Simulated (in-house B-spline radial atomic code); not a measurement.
# U⁸²⁺: excited configurations

Aim: the energies of several excited configurations of U⁸²⁺ above a reference configuration, each from its own self-consistent run.

The numbers are computed with in-house B-spline radial atomic code version 1 (Dirac-Hartree-Fock, average of configuration, Fermi nucleus, basis-set limit), except any that are marked as measured or tabulated.

**1. The atom as given**

* element: uranium (Z = 92)
* charge: +82
* electrons: 10
* configuration: [He] 2s2 2p6
* Hamiltonian: Dirac-Coulomb
* nucleus: Fermi, rms radius 5.857 fm

The outer shells:

[He] 2s2 2p6
```
[He] core
2s [↑↓]
2p [↑↓][↑↓][↑↓]
```

Settings, as recorded:

```ini
Z = 92
electrons = 10.0
configuration = [He] 2s2 2p6
hamiltonian = dirac
method = hf
spin_polarised = False
nucleus = fermi
rms_radius = 5.8571
mass_number = 238
atomic_mass = 238.050786936
speed_of_light = 137.035999084
```

This reference run was done before. Its total energy is -18166.925898 hartree, and its levels are (the highest eight at most):

```tsv
orbital	occupation	energy (eV)	<r> (bohr)
1s1/2	2	-125020.4	0.01364
2s1/2	2	-29956.8	0.05573
2p1/2	2	-29273.7	0.04511
2p3/2	4	-25314.1	0.05487
```

**2. Configuration [He] 2s2 2p5 3p1**

Settings: those of step 1 with these lines changed.

```diff
@@ -2,3 +2,3 @@
 electrons = 10.0
-configuration = [He] 2s2 2p6
+configuration = [He] 2s2 2p5 3p1
 hamiltonian = dirac
```

Results of the run (chosen fields of its result record, rounded):

```text
{
  "status": "converged",
  "iterations": 7,
  "energy [hartree]": {"total": -17609.7430499, "kinetic": 22853.8492975, "nuclear": -41287.0209211, "coulomb": 982.213670827, "exact_exchange": -158.785097065},
  "breit [hartree]": {"gaunt": 27.59489, "retardation": -2.256734, "frequency_dependence": -0.6967144},
  "qed [hartree]": {"self_energy": 31.78248, "uehling": -8.063993, "wichmann_kroll": 0.4293232},
  "total_with_corrections [hartree]": -17560.9238214,
  "orbitals [hartree, bohr; first row names the columns]": [
    ["name", "occ", "eps", "<r>"],
    ["1s1/2", 2.0, -4607.4768, 0.013638],
    ["2s1/2", 2.0, -1107.433, 0.055575],
    ["2p1/2", 1.6667, -1084.6697, 0.044928],
    ["2p3/2", 3.3333, -938.17501, 0.054624],
    ["3p1/2", 0.33333, -448.63491, 0.12547],
    ["3p3/2", 0.66667, -407.8757, 0.13975]
  ],
  "sum_r [bohr^k]": {"-1": 448.9143, "1": 0.5303767, "2": 0.04551916},
  "energy_minus_base [hartree]": 557.182848,
  "energy_minus_base_with_corrections [hartree]": 555.316729
}
```

It took 0.27 s on 1 thread, shared host.

energy_minus_base is the energy less that of the reference run.

**3. [He] 2s1 2p6 5g1**

Settings: those of step 2 with these lines changed.

```diff
@@ -2,3 +2,3 @@
 electrons = 10.0
-configuration = [He] 2s2 2p5 3p1
+configuration = [He] 2s1 2p6 5g1
 hamiltonian = dirac
```

Main fields:

```text
{
  "status": "converged",
  "iterations": 7,
  "energy [hartree]": {"total": -17204.6740525, "kinetic": 22096.6263482, "nuclear": -40084.9422402, "coulomb": 937.281553246, "exact_exchange": -153.639713803},
  "breit [hartree]": {"gaunt": 27.49321, "retardation": -2.303054, "frequency_dependence": -0.8262364},
  "qed [hartree]": {"self_energy": 29.77884, "uehling": -7.534292, "wichmann_kroll": 0.402769},
  "total_with_corrections [hartree]": -17157.634975,
  "orbitals [hartree, bohr; first row names the columns]": [
    ["name", "occ", "eps", "<r>"],
    ["1s1/2", 2.0, -4612.8686, 0.013643],
    ["2s1/2", 1.0, -1113.6761, 0.055516],
    ["2p1/2", 2.0, -1088.5357, 0.044904],
    ["2p3/2", 4.0, -941.50649, 0.054618],
    ["5g7/2", 0.44444, -138.80714, 0.32702],
    ["5g9/2", 0.55556, -138.29311, 0.32908]
  ],
  "sum_r [bohr^k]": {"-1": 435.8381, "1": 0.7192458, "2": 0.1413995},
  "energy_minus_base [hartree]": 962.251846,
  "energy_minus_base_with_corrections [hartree]": 958.605575
}
```

Wall time 0.43 s (1 thread, shared host).

**4. [He] 2s2 2p5 3d1**

Settings: those of step 3 with these lines changed.

```diff
@@ -2,3 +2,3 @@
 electrons = 10.0
-configuration = [He] 2s1 2p6 5g1
+configuration = [He] 2s2 2p5 3d1
 hamiltonian = dirac
```

Main fields:

```text
{
  "status": "converged",
  "iterations": 7,
  "energy [hartree]": {"total": -17582.5712015, "kinetic": 22775.8105216, "nuclear": -41184.2065064, "coulomb": 984.553789604, "exact_exchange": -158.72900633},
  "breit [hartree]": {"gaunt": 27.19205, "retardation": -2.205392, "frequency_dependence": -0.6647139},
  "qed [hartree]": {"self_energy": 31.69628, "uehling": -8.055141, "wichmann_kroll": 0.4287106},
  "total_with_corrections [hartree]": -17534.149406,
  "orbitals [hartree, bohr; first row names the columns]": [
    ["name", "occ", "eps", "<r>"],
    ["1s1/2", 2.0, -4608.0807, 0.013636],
    ["2s1/2", 2.0, -1106.9066, 0.055567],
    ["2p1/2", 1.6667, -1084.2366, 0.044928],
    ["2p3/2", 3.3333, -937.62608, 0.054632],
    ["3d3/2", 0.4, -399.68458, 0.11808],
    ["3d5/2", 0.6, -390.69456, 0.12235]
  ],
  "sum_r [bohr^k]": {"-1": 447.7967, "1": 0.5160355, "2": 0.04103506},
  "energy_minus_base [hartree]": 584.354697,
  "energy_minus_base_with_corrections [hartree]": 582.091145
}
```

Wall time 0.37 s (1 thread, shared host).

**5. Configuration [He] 2s1 2p6 6f1**

Settings: those of step 4 with these lines changed.

```diff
@@ -2,3 +2,3 @@
 electrons = 10.0
-configuration = [He] 2s2 2p5 3d1
+configuration = [He] 2s1 2p6 6f1
 hamiltonian = dirac
```

Main fields:

```text
{
  "status": "converged",
  "iterations": 7,
  "energy [hartree]": {"total": -17162.8644859, "kinetic": 22055.2441788, "nuclear": -39992.6704305, "coulomb": 928.228886668, "exact_exchange": -153.667120938},
  "breit [hartree]": {"gaunt": 27.49768, "retardation": -2.304153, "frequency_dependence": -0.8259357},
  "qed [hartree]": {"self_energy": 29.77885, "uehling": -7.534268, "wichmann_kroll": 0.4027677},
  "total_with_corrections [hartree]": -17115.8217953,
  "orbitals [hartree, bohr; first row names the columns]": [
    ["name", "occ", "eps", "<r>"],
    ["1s1/2", 2.0, -4613.8709, 0.013643],
    ["2s1/2", 1.0, -1114.6877, 0.055517],
    ["2p1/2", 2.0, -1089.5432, 0.044905],
    ["2p3/2", 4.0, -942.51869, 0.05462],
    ["6f5/2", 0.42857, -97.003077, 0.56795],
    ["6f7/2", 0.57143, -96.493714, 0.57156]
  ],
  "sum_r [bohr^k]": {"-1": 434.8351, "1": 0.9611038, "2": 0.3925977},
  "energy_minus_base [hartree]": 1004.06141,
  "energy_minus_base_with_corrections [hartree]": 1000.41876
}
```

It took 0.39 s on 1 thread, shared host.

**6. [He] 2s1 2p6 4d1**

Settings: those of step 5 with these lines changed.

```diff
@@ -2,3 +2,3 @@
 electrons = 10.0
-configuration = [He] 2s1 2p6 6f1
+configuration = [He] 2s1 2p6 4d1
 hamiltonian = dirac
```

Main fields:

```text
{
  "status": "converged",
  "iterations": 7,
  "energy [hartree]": {"total": -17287.6348008, "kinetic": 22186.9856079, "nuclear": -40275.2582479, "coulomb": 954.865719245, "exact_exchange": -154.227880063},
  "breit [hartree]": {"gaunt": 27.61301, "retardation": -2.332657, "frequency_dependence": -0.8269269},
  "qed [hartree]": {"self_energy": 29.78317, "uehling": -7.533896, "wichmann_kroll": 0.4027482},
  "total_with_corrections [hartree]": -17240.5015246,
  "orbitals [hartree, bohr; first row names the columns]": [
    ["name", "occ", "eps", "<r>"],
    ["1s1/2", 2.0, -4610.7948, 0.013643],
    ["2s1/2", 1.0, -1111.8612, 0.05553],
    ["2p1/2", 2.0, -1086.6437, 0.044917],
    ["2p3/2", 4.0, -939.69394, 0.054638],
    ["4d3/2", 0.4, -223.79426, 0.24048],
    ["4d5/2", 0.6, -219.9421, 0.24576]
  ],
  "sum_r [bohr^k]": {"-1": 437.9067, "1": 0.6348499, "2": 0.09199668},
  "energy_minus_base [hartree]": 879.291097,
  "energy_minus_base_with_corrections [hartree]": 875.739026
}
```

Wall time 0.36 s (1 thread, shared host).

**7. All configurations in order**

| net move | configuration | energy above the reference (eV) | with Breit, QED, recoil (eV) | largest <r> (bohr) |
| --- | --- | --- | --- | --- |
| 2p → 3p | [He] 2s2 2p5 3p1 | 15161.7 | 15110.9 | 0.140 |
| 2p → 3d | [He] 2s2 2p5 3d1 | 15901.1 | 15839.5 | 0.122 |
| 2s → 4d | [He] 2s1 2p6 4d1 | 23926.7 | 23830.1 | 0.246 |
| 2s → 5g | [He] 2s1 2p6 5g1 | 26184.2 | 26085.0 | 0.329 |
| 2s → 6f | [He] 2s1 2p6 6f1 | 27321.9 | 27222.8 | 0.572 |

Quantum defects of the promoted electron, δ = n − ζ/√(−2ε) with ζ = 83 and ε its orbital energy in hartree:

| promotion | δ |
| --- | --- |
| 2p → 3p | 0.141 |
| 2p → 3d | 0.044 |
| 2s → 4d | 0.056 |
| 2s → 5g | 0.013 |
| 2s → 6f | 0.032 |

**Reading.** At the bottom stands 2p → 3p (15161.7 eV), at the top 2s → 6f (27321.9 eV). Koopmans' estimate of the ionisation threshold is 25314.1 eV; 2 configurations exceed it by over 2 % and could autoionise. Of those tabulated, the defect is largest for 3p (0.14) and least for 5g (0.01). Two partly filled shells share a symmetry and can mix in the average, which may lower the energy, for: 2p → 3p. These are averages over configurations, without correlation, not spectroscopic levels.
